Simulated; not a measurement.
# Hf3N2: debugging inputs

This session on Hf3N2 sets out to alter the input in ways that users do by mistake, and trace each outcome to its cause.

Method: DFT r2SCAN, scalar-relativistic, plane waves, PAW for the base; runs at other levels say so in their headings and inputs.

2 further runs of the same task are left out: 1 that didn't finish, 1 set aside as unsound or not needed. Runs told in other sessions of the task aren't counted.

### Step 1. The starting structure

Symmetry: R3m, No. 160, trigonal system. Conventional cell: a = 3.188 Å, b = 3.188 Å, c = 23.896 Å, α = 90.00°, β = 90.00°, γ = 120.00°. Hf (site symmetry 3m) has 3 N at 2.26 Å in its first shell of neighbours. Hf (site symmetry 3m) has 6 N at 2.28 to 2.32 Å in its first shell of neighbours. Hf (site symmetry 3m) has 3 N at 2.24 Å in its first shell of neighbours. N (site symmetry 3m) is surrounded by 6 Hf at 2.26 to 2.28 Å. N (site symmetry 3m) is surrounded by 6 Hf at 2.24 to 2.32 Å.

As a file:

```xyz
5
Lattice="1.5940 0.9203 7.9653 -1.5940 0.9203 7.9653 0.0000 -1.8406 7.9653" Properties=species:S:1:pos:R:3 pbc="T T T"
Hf    0.0000    0.0000   23.8737
Hf    0.0000    0.0000   18.5650
Hf    0.0000    0.0000    5.3262
N     0.0000    0.0000    9.2600
N     0.0000    0.0000   12.0077
```

The structure comes from the Materials Project (structure only); it is used as listed.

### Step 2. The base input

File input.yaml:

```yaml
crystal:
  lattice:
    - [1.594030058, 0.9203136831, 7.9652816906]
    - [-1.594030058, 0.9203136831, 7.9652816906]
    - [0.0, -1.8406273662, 7.9652816906]
  atoms:
    - { symbol: Hf, position: [0.999074, 0.999074, 0.999074] }
    - { symbol: Hf, position: [0.776915, 0.776915, 0.776915] }
    - { symbol: Hf, position: [0.222894, 0.222894, 0.222894] }
    - { symbol: "N", position: [0.387516, 0.387516, 0.387516] }
    - { symbol: "N", position: [0.502501, 0.502501, 0.502501] }
basis:
  ecutwfc: 500
kpoints:
  mp_grid: { grid: [12, 12, 12] }
hamiltonian:
  xc: r2scan
scf:
  occupations: { method: gaussian, width: 0.1 }
output:
  forces: true
  stress: true
  eigenvalues: true
  populations: true
  write_density: true
  write_potential: true
  elf: true
  volumetric_format: npy
```

It was run beforehand and gave: -9595.2631 eV/atom at zero smearing, pressure -2.02 GPa, largest force 0.099 eV/Å, no gap on the mesh, in 11 SCF cycles and 1.8 min.

The trials below also drop the population analysis, and some take a cap on SCF cycles, a coarser mesh or a wider smearing so that they end quickly.

### Step 3. Trial 1: an altered input

File input.yaml:

```yaml
crystal:
  lattice:
    - [3.0122814446, 1.7391415029, 15.0522068998]
    - [-3.0122814446, 1.7391415029, 15.0522068998]
    - [0.0, -3.4782830058, 15.0522068998]
  atoms:
    - { symbol: Hf, position: [0.999074, 0.999074, 0.999074] }
    - { symbol: Hf, position: [0.776915, 0.776915, 0.776915] }
    - { symbol: Hf, position: [0.222894, 0.222894, 0.222894] }
    - { symbol: "N", position: [0.387516, 0.387516, 0.387516] }
    - { symbol: "N", position: [0.502501, 0.502501, 0.502501] }
basis:
  ecutwfc: 500
kpoints:
  mp_grid: { grid: [6, 6, 6] }
hamiltonian:
  xc: r2scan
scf:
  occupations: { method: gaussian, width: 0.1 }
  max_iter: 53
output:
  forces: true
  stress: true
  eigenvalues: true
```

Run with:

```sh
> dft run input.yaml --threads 1 --pin off --max-ram 2560MiB --backend cpu --events-out ev --progress --plain --runs-dir out
```

Output:

```text
Warning: RAYON_NUM_THREADS=1 ignored (pool sized by the plan → 1); use --threads N
basis.fft_grid_basis auto: the FFT boxes are laid along the combinations [[1, 0, -1], [0, 1, -1], [0, 0, 1]] of the cell's own vectors, 6.025, 6.025 and 15.449 Å long. The dense box has 45×45×120 points. Along the cell's own vectors, as sized, it would have 120×120×120, 7.11 times as many. Of the 6 symmetry operations that the crystal satisfies within crystal.symmetry.tolerance (time reversal apart; of a slab, those that keep its plane) the dense box along the cell's own vectors carries 6, and the one as laid loses 4 of those. basis.fft_grid_basis: typed keeps the cell's own vectors: state it where this run's energies or levels are differenced outside the engine with another run's, or held beside a run that keeps those vectors.
band count auto-derived: 57, from the close of a first SCF at 53 (N_el = 88.0; filled up to band 44; 53 by the electrons, moments and atoms)
Engine: dft, x86_64-unknown-linux-gnu
Pseudopotentials: kind: paw
Pseudopotential: Hf, paw, valence charge 26, recommended cutoff 500 eV (meta_gga), Hf.paw
Pseudopotential: N, paw, valence charge 5, recommended cutoff 500 eV (meta_gga), N.paw
Functional definition: r2SCAN
  parameter k0 = 0.174
  parameter k1 = 0.065
  parameter a1 = 4.9479
  exchange = r2scan_x(k0 = k0, k1 = k1, a1 = a1)
  correlation = r2scan_c
Crystal: 5 atoms, lattice volume = 473.132 Å³
Basis set: ecut = 500 eV, 11935 PW (Γ), FFT grids on a1−a3, a2−a3, a3, exchange–correlation on 180×180×480 points (64 copies of the dense FFT grid, shifted against one another)
Bands: 53, of which v1, the nominal top of the filled ones, is band 44 counted from 1 (43 counted from 0)
Symmetry: 6 space group operations
Space group: R3m (ITA 160), of the structure as read, at distance tolerance 7.8e-5 Å
k-points: 32 of 216 (time reversal used)
Non-local potential: Hf, projectors of the file, l = 0: 3, l = 1: 2, l = 2: 2, l = 3: 3
Non-local potential: N, projectors of the file, l = 0: 2, l = 1: 2, l = 2: 1
PAW form: soft (Blöchl's): semilocal exchange-correlation on the pseudo side does not see the compensation charge
PAW frozen core: Hf, regenerated for the run's functional (the file was generated under x = pbe(κ = 0.804, μ = 0.2195149727645171), c = pbe(β = 0.06672455060314922))
PAW frozen core: N, regenerated for the run's functional (the file was generated under x = pbe(κ = 0.804, μ = 0.2195149727645171), c = pbe(β = 0.06672455060314922))
PAW one-centre angular grid: Hf, 974 points (default); XC on 160 Gauss nodes
PAW one-centre angular grid: N, 302 points (default); XC on 160 Gauss nodes
Initial density: superposition of atomic densities (neutral atoms: chi_scale 0, normalization atom), corrected by the library's trained network
Initial wavefunctions: pseudopotential atomic-orbital guess
Functional: x = r2scan, c = r2scan; τ floored in thin density (d = 2e-4 eV/Å³)
SCF iter   1: F=—  HF=-47935.801203 eV  |F-HF|=—  |Δ(HF+E_count)|=         —  Δρ=5.44e-2  dr2=4.27e1  dr2_τ=1.66e0  ethr=1.77e-3  ⟨swp⟩=5.9  Hψ=5320  notcnv=0
preconditioner: auto → LDOS  [insulator: Δε(μ)=0.155 eV  Ē_g=11.260 eV  σ=0.100 eV  W_gap=0.72  n_scr=56 (ndim 8)  ℏωp=13.7 eV  f_vac=0.428  D(μ)=4.61/eV (n_scr^D=24)  ε∞_Penn≈2.5  β→1.0]
SCF iter   2: F=—  HF=-47957.393569 eV  |F-HF|=—  |Δ(HF+E_count)|=    2.16e1  Δρ=1.59e-1  dr2=4.86e2  dr2_τ=2.49e1  ethr=1.77e-3  ⟨swp⟩=3.6  Hψ=4255  notcnv=0  recentre
SCF iter   3: F=—  HF=-47938.303497 eV  |F-HF|=—  |Δ(HF+E_count)|=    1.91e1  Δρ=8.69e-2  dr2=1.97e2  dr2_τ=7.83e0  ethr=1.77e-3  ⟨swp⟩=5.0  Hψ=5559  notcnv=0
SCF iter   4: F=—  HF=-47934.923556 eV  |F-HF|=—  |Δ(HF+E_count)|=    3.38e0  Δρ=2.64e-2  dr2=2.53e1  dr2_τ=7.03e-1  ethr=1.77e-3  ⟨swp⟩=3.3  Hψ=2678  notcnv=0
SCF iter   5: F=—  HF=-47934.531428 eV  |F-HF|=—  |Δ(HF+E_count)|=   3.92e-1  Δρ=2.25e-2  dr2=1.77e1  dr2_τ=3.48e-1  ethr=1.77e-3  ⟨swp⟩=2.3  Hψ=2006  notcnv=0
SCF iter   6: F=—  HF=-47934.404353 eV  |F-HF|=—  |Δ(HF+E_count)|=   1.27e-1  Δρ=1.92e-2  dr2=4.85e0  dr2_τ=1.69e-1  ethr=1.77e-3  ⟨swp⟩=8.1  Hψ=5804  notcnv=0  defer=8
SCF iter   7: F=—  HF=-47934.501004 eV  |F-HF|=—  |Δ(HF+E_count)|=   9.67e-2  Δρ=1.46e-2  dr2=7.05e0  dr2_τ=1.43e-1  ethr=1.77e-3  ⟨swp⟩=5.4  Hψ=3715  notcnv=0  defer=3
SCF iter   8: F=—  HF=-47934.532536 eV  |F-HF|=—  |Δ(HF+E_count)|=   3.15e-2  Δρ=2.35e-2  dr2=8.06e0  dr2_τ=2.99e-1  ethr=1.77e-3  ⟨swp⟩=6.8  Hψ=4664  notcnv=0  defer=7
SCF iter   9: F=—  HF=-47934.409953 eV  |F-HF|=—  |Δ(HF+E_count)|=   1.23e-1  Δρ=5.16e-3  dr2=3.68e-1  dr2_τ=1.33e-2  ethr=1.77e-3  ⟨swp⟩=2.6  Hψ=1970  notcnv=0  defer=2
SCF iter  10: F=—  HF=-47934.469634 eV  |F-HF|=—  |Δ(HF+E_count)|=   5.97e-2  Δρ=9.50e-3  dr2=2.12e0  dr2_τ=5.67e-2  ethr=4.18e-4  ⟨swp⟩=5.6  Hψ=3645  notcnv=0  defer=5  recentre
[... 12 lines left out ...]
SCF iter  23: F=—  HF=-47934.428141 eV  |F-HF|=—  |Δ(HF+E_count)|=   6.61e-6  Δρ=4.67e-5  dr2=3.75e-5  dr2_τ=3.77e-7  ethr=1.93e-7  ⟨swp⟩=2.6  Hψ=1984  notcnv=0
SCF iter  24: F=—  HF=-47934.428015 eV  |F-HF|=—  |Δ(HF+E_count)|=   1.26e-4  Δρ=5.66e-5  dr2=5.50e-5  dr2_τ=1.93e-6  ethr=4.26e-8  ⟨swp⟩=2.6  Hψ=3112  notcnv=0
SCF iter  25: F=—  HF=-47934.428016 eV  |F-HF|=—  |Δ(HF+E_count)|=   2.58e-7  Δρ=1.27e-5  dr2=3.67e-6  dr2_τ=9.23e-8  ethr=4.26e-8  ⟨swp⟩=2.2  Hψ=1962  notcnv=0
SCF iter  26: F=—  HF=-47934.428016 eV  |F-HF|=—  |Δ(HF+E_count)|=   1.35e-7  Δρ=6.36e-6  dr2=6.92e-7  dr2_τ=1.93e-8  ethr=4.17e-9  ⟨swp⟩=2.2  Hψ=2078  notcnv=0
SCF iter  27: F=—  HF=-47934.428016 eV  |F-HF|=—  |Δ(HF+E_count)|=   4.48e-8  Δρ=2.82e-6  dr2=1.65e-7  dr2_τ=6.49e-9  ethr=7.86e-10  ⟨swp⟩=2.9  Hψ=2273  notcnv=0
SCF iter  28: F=-47934.428016 eV  HF=-47934.428016 eV  |F-HF|=5.96e-8  |Δ(HF+E_count)|=   9.34e-9  Δρ=1.50e-6  dr2=6.54e-8  dr2_τ=1.34e-9  ethr=1.14e-10  ⟨swp⟩=15.2  Hψ=7616  notcnv=0
SCF 1, on 53 bands, converged in 28 iterations: F = -47934.428016 eV; the run's SCF on all bands comes behind
The result of the SCF on 53 bands, without a stress, told ahead of the SCF on all bands, whose result is the run's:
SCF converged after 28 iterations
Free energy (F): -47934.428016 eV
Harris-Foulkes:  -47934.428016 eV  (|F-HF|=5.96e-8)
Internal energy: -47934.317317 eV  (E = F + TS)
E sigma→0 (E₀):  -47934.372666 eV
Entropy (-TS):   -0.110699 eV (-22.140 meV/atom)
Fermi energy:    -0.083240 eV
--- Per-component energies (eV) ---
  E_band       = -1724.682138
  E_kinetic    = 1475.338676
  E_local      = -27742.272066  (includes V_loc(G=0)·N_el)
  E_nonlocal   = -3654.545341
  E_hartree    = 12457.942121
  E_xc         = -935.475001
  E_vxc        = -1005.724640  (∫ρ·V_xc dr)
  E_paw        = -21106.916418  (= ΣΔE_a)
  E_vpaw       = 4230.585050  (= ΣTr[D̂ρ^β])
  E_aug_tail   = 0.000027  (compensation charges beyond the density's cutoff)
  E_vtau       = 56.060721  (kinetic-family band-sum trace: ∫τ·v_τ [+ j·A + Jᵃ·Aᵃ] dr)
  E_ewald      = -8429.294749
  E_core_change = 0.905436  (= ΣΔE_core)
  E_smearing   = -0.110699  (= −TS)
  E_closure    = -0.000000  (closes the sum)
  Σ components = -47934.428016   (vs F -47934.428016, Δ=0.00e0)
--- Forces (eV/Å), atoms counted from 1 ---
  atom   1  Hf    -0.00000000     0.00000000     0.81913448
  atom   2  Hf     0.00000000     0.00000000    -0.13813732
  atom   3  Hf     0.00000000    -0.00000000    -0.89419413
  atom   4  N     -0.00000000    -0.00000000    -0.08201005
  atom   5  N     -0.00000000     0.00000000     0.29527972
  max |Σ_I F_I| component: 7.27e-5 eV/Å
--- Band table (eV; the first three rows and the last of 32) ---
  k-point 0: bands = ["-66.9697", "-66.6686", "-66.6460", "-34.8137", "-34.8137", "-34.7414", "-34.5297", "-34.5210", "-34.5210", "-34.5096", "-34.5031", "-34.5031", "-15.4323", "-15.4289", "-15.3780", "-15.3780", "-15.3760", "-15.3676", "-15.3676", "-15.1350", "-15.1117", "-15.1050", "-15.1050", "-15.0899", "-15.0797", "-15.0797", "-15.0720", "-15.0709", "-15.0709", "-15.0645", "-15.0470", "-15.0470", "-15.0438", "-12.2419", "-12.2187", "-2.3633", "-1.9441", "-1.8862", "-0.4013", "-0.4013", "-0.3625", "-0.3625", "-0.0574", "-0.0402", "0.0065", "0.0065", "0.1193", "0.1193", "0.2872", "0.2872", "0.3824", "0.4045", "0.4045"]
  k-point 1: bands = ["-66.9697", "-66.6686", "-66.6460", "-34.8137", "-34.8137", "-34.7414", "-34.5297", "-34.5210", "-34.5210", "-34.5096", "-34.5031", "-34.5031", "-15.4323", "-15.4289", "-15.3780", "-15.3780", "-15.3760", "-15.3676", "-15.3676", "-15.1350", "-15.1117", "-15.1050", "-15.1050", "-15.0899", "-15.0797", "-15.0797", "-15.0720", "-15.0709", "-15.0708", "-15.0645", "-15.0470", "-15.0470", "-15.0438", "-12.2412", "-12.2180", "-2.2630", "-1.8688", "-1.8080", "-0.4048", "-0.4000", "-0.3660", "-0.3521", "-0.1977", "-0.1271", "0.0107", "0.0638", "0.1302", "0.1784", "0.2461", "0.2921", "0.3381", "0.4063", "0.4067"]
  k-point 2: bands = ["-66.9697", "-66.6686", "-66.6460", "-34.8138", "-34.8137", "-34.7414", "-34.5297", "-34.5210", "-34.5210", "-34.5095", "-34.5031", "-34.5031", "-15.4323", "-15.4289", "-15.3780", "-15.3780", "-15.3760", "-15.3676", "-15.3676", "-15.1350", "-15.1117", "-15.1050", "-15.1050", "-15.0899", "-15.0797", "-15.0797", "-15.0720", "-15.0709", "-15.0708", "-15.0645", "-15.0470", "-15.0470", "-15.0438", "-12.2397", "-12.2166", "-2.0224", "-1.7249", "-1.6110", "-0.4513", "-0.4308", "-0.4149", "-0.3609", "-0.1859", "-0.1456", "0.0130", "0.0220", "0.0919", "0.1658", "0.2052", "0.2977", "0.3331", "0.3565", "0.4161"]
  k-point 31: bands = ["-66.9697", "-66.6686", "-66.6460", "-34.8137", "-34.8137", "-34.7414", "-34.5297", "-34.5210", "-34.5210", "-34.5096", "-34.5031", "-34.5031", "-15.4323", "-15.4289", "-15.3780", "-15.3780", "-15.3760", "-15.3676", "-15.3676", "-15.1350", "-15.1117", "-15.1050", "-15.1050", "-15.0899", "-15.0797", "-15.0797", "-15.0720", "-15.0709", "-15.0709", "-15.0645", "-15.0470", "-15.0470", "-15.0438", "-12.2419", "-12.2187", "-2.3590", "-1.9658", "-1.8713", "-0.4049", "-0.4049", "-0.3585", "-0.3585", "-0.1492", "0.0120", "0.0120", "0.1088", "0.1095", "0.1095", "0.2979", "0.2979", "0.3792", "0.3792", "0.3882"]
Bands: 57, of which v1, the nominal top of the filled ones, is band 44 counted from 1 (43 counted from 0)
Initial density: handed on by an earlier stage of this run
iter 1 solved again at ethr=4.51e-7 eV; its pass at ethr=3.10e-3 eV (dr2=3.96e-4 eV) is discarded
SCF iter   1: F=—  HF=-47934.428134 eV  |F-HF|=—  |Δ(HF+E_count)|=         —  Δρ=1.10e-5  dr2=1.64e-6  dr2_τ=6.23e-8  ethr=4.51e-7  ⟨swp⟩=4.6  Hψ=11301  notcnv=0
preconditioner: auto → LDOS  [metal: Δε(μ)=0.018 eV  Ē_g=11.276 eV  σ=0.100 eV  W_gap=0.10  n_scr=56 (ndim 8)  ℏωp=13.7 eV  f_vac=0.400  D(μ)=22.14/eV (n_scr^D=192)  β→1.0]
SCF iter   2: F=—  HF=-47934.428016 eV  |F-HF|=—  |Δ(HF+E_count)|=   1.18e-4  Δρ=1.46e-5  dr2=2.83e-6  dr2_τ=3.05e-7  ethr=1.87e-9  ⟨swp⟩=2.7  Hψ=3199  notcnv=0
SCF iter   3: F=-47934.428016 eV  HF=-47934.428016 eV  |F-HF|=7.34e-8  |Δ(HF+E_count)|=   2.92e-8  Δρ=2.88e-6  dr2=8.97e-8  dr2_τ=5.45e-9  ethr=1.14e-10  ⟨swp⟩=4.3  Hψ=6568  notcnv=0
SCF 2 converged in 3 iterations: F = -47934.428016 eV  dr2 = 8.97e-8
SCF converged after 31 iterations (28 of them on 53 bands)
Free energy (F): -47934.428016 eV
Harris-Foulkes:  -47934.428016 eV  (|F-HF|=7.34e-8)
Internal energy: -47934.317321 eV  (E = F + TS)
E sigma→0 (E₀):  -47934.372669 eV
Entropy (-TS):   -0.110694 eV (-22.139 meV/atom)
Fermi energy:    -0.083223 eV
--- Per-component energies (eV) ---
  E_band       = -1724.677879
  E_kinetic    = 1475.336836
  E_local      = -27742.247053  (includes V_loc(G=0)·N_el)
  E_nonlocal   = -3654.543924
  E_hartree    = 12457.917573
  E_xc         = -935.474696
  E_vxc        = -1005.724176  (∫ρ·V_xc dr)
  E_paw        = -21106.916772  (= ΣΔE_a)
  E_vpaw       = 4230.581942  (= ΣTr[D̂ρ^β])
  E_aug_tail   = 0.000027  (compensation charges beyond the density's cutoff)
  E_vtau       = 56.060670  (kinetic-family band-sum trace: ∫τ·v_τ [+ j·A + Jᵃ·Aᵃ] dr)
  E_ewald      = -8429.294749
  E_core_change = 0.905436  (= ΣΔE_core)
  E_smearing   = -0.110694  (= −TS)
  E_closure    = -0.000000  (closes the sum)
  Σ components = -47934.428016   (vs F -47934.428016, Δ=0.00e0)
--- Forces (eV/Å), atoms counted from 1 ---
  atom   1  Hf    -0.00000000     0.00000000     0.81920026
  atom   2  Hf     0.00000000     0.00000000    -0.13809145
  atom   3  Hf     0.00000000    -0.00000000    -0.89432385
  atom   4  N     -0.00000000    -0.00000000    -0.08208783
  atom   5  N     -0.00000000     0.00000000     0.29534167
  max |Σ_I F_I| component: 3.88e-5 eV/Å
--- Stress (GPa, compression-positive) ---
       -3.134228      -0.000000       0.000000
       -0.000000      -3.134228       0.000000
        0.000000       0.000000      -3.394586
  P = ⅓ Tr σ = -3.2210 GPa (-32.210 kbar)
--- Band table (eV; the first three rows and the last of 32) ---
  k-point 0: bands = ["-66.9697", "-66.6685", "-66.6459", "-34.8137", "-34.8137", "-34.7414", "-34.5296", "-34.5209", "-34.5209", "-34.5095", "-34.5030", "-34.5030", "-15.4323", "-15.4289", "-15.3780", "-15.3780", "-15.3760", "-15.3675", "-15.3675", "-15.1350", "-15.1116", "-15.1050", "-15.1050", "-15.0899", "-15.0796", "-15.0796", "-15.0719", "-15.0708", "-15.0708", "-15.0645", "-15.0469", "-15.0469", "-15.0437", "-12.2419", "-12.2187", "-2.3633", "-1.9441", "-1.8862", "-0.4013", "-0.4013", "-0.3625", "-0.3625", "-0.0574", "-0.0402", "0.0066", "0.0066", "0.1193", "0.1193", "0.2872", "0.2872", "0.3825", "0.4045", "0.4045", "0.4132", "0.4411", "0.4411", "0.4743"]
  k-point 1: bands = ["-66.9697", "-66.6685", "-66.6459", "-34.8137", "-34.8137", "-34.7414", "-34.5296", "-34.5209", "-34.5209", "-34.5095", "-34.5030", "-34.5030", "-15.4323", "-15.4289", "-15.3780", "-15.3780", "-15.3760", "-15.3675", "-15.3675", "-15.1350", "-15.1116", "-15.1050", "-15.1050", "-15.0899", "-15.0796", "-15.0796", "-15.0719", "-15.0708", "-15.0708", "-15.0645", "-15.0469", "-15.0469", "-15.0437", "-12.2412", "-12.2180", "-2.2629", "-1.8688", "-1.8080", "-0.4048", "-0.4000", "-0.3660", "-0.3521", "-0.1977", "-0.1271", "0.0108", "0.0638", "0.1302", "0.1785", "0.2461", "0.2921", "0.3382", "0.4063", "0.4067", "0.4242", "0.4584", "0.4701", "0.4760"]
  k-point 2: bands = ["-66.9697", "-66.6685", "-66.6459", "-34.8137", "-34.8137", "-34.7414", "-34.5296", "-34.5209", "-34.5209", "-34.5095", "-34.5030", "-34.5030", "-15.4323", "-15.4289", "-15.3780", "-15.3780", "-15.3760", "-15.3675", "-15.3675", "-15.1350", "-15.1116", "-15.1050", "-15.1050", "-15.0899", "-15.0796", "-15.0796", "-15.0719", "-15.0708", "-15.0708", "-15.0644", "-15.0469", "-15.0469", "-15.0437", "-12.2397", "-12.2166", "-2.0224", "-1.7248", "-1.6110", "-0.4512", "-0.4308", "-0.4149", "-0.3609", "-0.1859", "-0.1455", "0.0130", "0.0221", "0.0919", "0.1658", "0.2053", "0.2977", "0.3331", "0.3566", "0.4161", "0.4321", "0.4730", "0.5241", "0.5268"]
  k-point 31: bands = ["-66.9697", "-66.6685", "-66.6459", "-34.8137", "-34.8137", "-34.7414", "-34.5296", "-34.5209", "-34.5209", "-34.5095", "-34.5030", "-34.5030", "-15.4323", "-15.4289", "-15.3780", "-15.3780", "-15.3760", "-15.3675", "-15.3675", "-15.1350", "-15.1116", "-15.1050", "-15.1050", "-15.0899", "-15.0796", "-15.0796", "-15.0719", "-15.0708", "-15.0708", "-15.0645", "-15.0469", "-15.0469", "-15.0437", "-12.2419", "-12.2187", "-2.3590", "-1.9658", "-1.8713", "-0.4048", "-0.4048", "-0.3585", "-0.3585", "-0.1492", "0.0120", "0.0120", "0.1088", "0.1095", "0.1095", "0.2979", "0.2979", "0.3793", "0.3793", "0.3882", "0.3971", "0.4642", "0.4642", "0.4789"]
```

Wall time 3.6 min (1 thread of Intel Xeon 6975P-C (Granite Rapids), shared host); peak memory 1.8 GiB.

**Diagnosis.** The run ends without an error, yet its numbers are not those of the crystal and state that were meant. The fault is lattice vectors in bohr read as angstrom. It gives an energy at zero smearing 8.39 eV per atom above the sound run's, a pressure of -3.2 GPa against -2.0 and a largest force of 0.89 eV/Å against 0.10. The cure is the vectors in angstrom.

(Part 1 of 2 ends here.)
